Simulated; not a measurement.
# Migration of Li in TiO2

How high is the barrier in TiO2 when interstitial Li hops to an equivalent place? Supercell of 24 sites with charge +1; relaxed ends, then a climbing-image band.

Program: an electronic-structure code. Level of theory: DFT PBE, scalar-relativistic, plane waves, PAW. These are calculated values, not measurements.

**Experimental background.**

“Phonon quarticity induced by changes in phonon-tracked hybridization during lattice expansion and its stabilization of rutile TiO2”, 2015, arxiv:1502.04667 quotes, for a powder of TiO2 at 300 K: lattice constant a 4.592 Å; lattice constant c 2.958 Å.

How close the calculation comes is told below.

**1. The system as given**

It takes space group P4_2/mnm (No. 136, tetragonal). The conventional cell has a = 4.600 Å, b = 4.600 Å, c = 2.959 Å, α = 90.00°, β = 90.00°, γ = 90.00°. Around Ti (site symmetry mmm) lie 6 O at 1.95 to 1.98 Å. O (site symmetry m2m) has 3 Ti at 1.95 to 1.98 Å as nearest neighbours.

As a file:

```cif
data_structure
_symmetry_space_group_name_H-M 'P 1'
_symmetry_Int_Tables_number 1
_cell_length_a 4.5998
_cell_length_b 4.5998
_cell_length_c 2.9592
_cell_angle_alpha 90.000
_cell_angle_beta 90.000
_cell_angle_gamma 90.000
_cell_volume 62.61
loop_
_atom_site_label
_atom_site_type_symbol
_atom_site_fract_x
_atom_site_fract_y
_atom_site_fract_z
_atom_site_occupancy
Ti1 Ti 0.50000 0.50000 0.00000 1
Ti2 Ti 0.00000 0.00000 0.50000 1
O1 O 0.69568 0.69568 0.50000 1
O2 O 0.80432 0.19568 0.00000 1
O3 O 0.19568 0.80432 0.00000 1
O4 O 0.30432 0.30432 0.50000 1
```

The structure comes from the Materials Project (structure only).

**2. A first look at the start**

Input file input.yaml:

```yaml
crystal:
  lattice:
    - [4.59983732, 0.0, 0.0]
    - [0.0, 4.59983732, 0.0]
    - [0.0, 0.0, 2.95921356]
  atoms:
    - { symbol: Ti, position: [0.5, 0.5, 0.0] }
    - { symbol: Ti, position: [0.0, 0.0, 0.5] }
    - { symbol: O, position: [0.69567868, 0.69567868, 0.5] }
    - { symbol: O, position: [0.80432132, 0.19567868, 0.0] }
    - { symbol: O, position: [0.19567868, 0.80432132, 0.0] }
    - { symbol: O, position: [0.30432132, 0.30432132, 0.5] }
basis:
  ecutwfc: 420
kpoints:
  mp_grid: { grid: [4, 4, 6] }
hamiltonian:
  xc: pbe
scf:
  occupations: { method: gaussian, width: 0.1 }
output:
  forces: true
  stress: true
  eigenvalues: true
```

The run is started by

```bash
> dft run input.yaml --threads 8 --pin off --max-ram 20480MiB --backend cpu --events-out ev --progress --plain --runs-dir out
```

Standard output, cut to the lines that bear on the results:

```text
Warning: RAYON_NUM_THREADS=8 ignored (pool sized by the plan → 8); use --threads N
[...]
Pseudopotentials: kind: paw
Pseudopotential: Ti, paw, valence charge 12, recommended cutoff 420 eV (normal), Ti.paw
Pseudopotential: O, paw, valence charge 6, recommended cutoff 420 eV (normal), O.paw
Functional definition: PBE
[...]
Crystal: 6 atoms, lattice volume = 62.613 Å³
Basis set: ecut = 420 eV, 1217 PW (Γ), exchange–correlation on 64×64×40 points (8 copies of the dense FFT grid, shifted against one another)
Bands: 30, of which v1, the nominal top of the filled ones, is band 24 counted from 1 (23 counted from 0)
Symmetry: 16 space group operations
Space group: P42/mnm (ITA 136), of the structure as read, at distance tolerance 4.0e-5 Å
[...]
SCF converged after 6 iterations
Free energy (F): -7277.287024 eV
[...]
E sigma→0 (E₀):  -7277.287024 eV
Fermi energy:    10.032282 eV
[...]
--- Forces (eV/Å), atoms counted from 1 ---
  atom   1  Ti    -0.00000000    -0.00000000    -0.00000000
  atom   2  Ti     0.00000000    -0.00000000     0.00000000
  atom   3  O     -0.00297572    -0.00297572     0.00000000
  atom   4  O      0.00297572    -0.00297572     0.00000000
  atom   5  O     -0.00297572     0.00297572     0.00000000
  atom   6  O      0.00297572     0.00297572    -0.00000000
[...]
--- Stress (GPa, compression-positive) ---
        4.516055       0.000000       0.000000
        0.000000       4.516055       0.000000
        0.000000       0.000000       3.729792
  P = ⅓ Tr σ = 4.2540 GPa (42.540 kbar)
--- Band table (eV; the first three rows and the last of 24) ---
[...]
```

It took 0.57 s on 8 threads of AMD EPYC 7R43 (Zen 3), shared host; peak memory 0.46 GiB.

From the probe: pressure 4.3 GPa, largest force 0.00 eV/Å, gap on this mesh 1.86 eV. The gap decides the next run's mesh: 6×6×10 points and a smearing of 0.02 eV.

(Continued in part 2 of 4.)
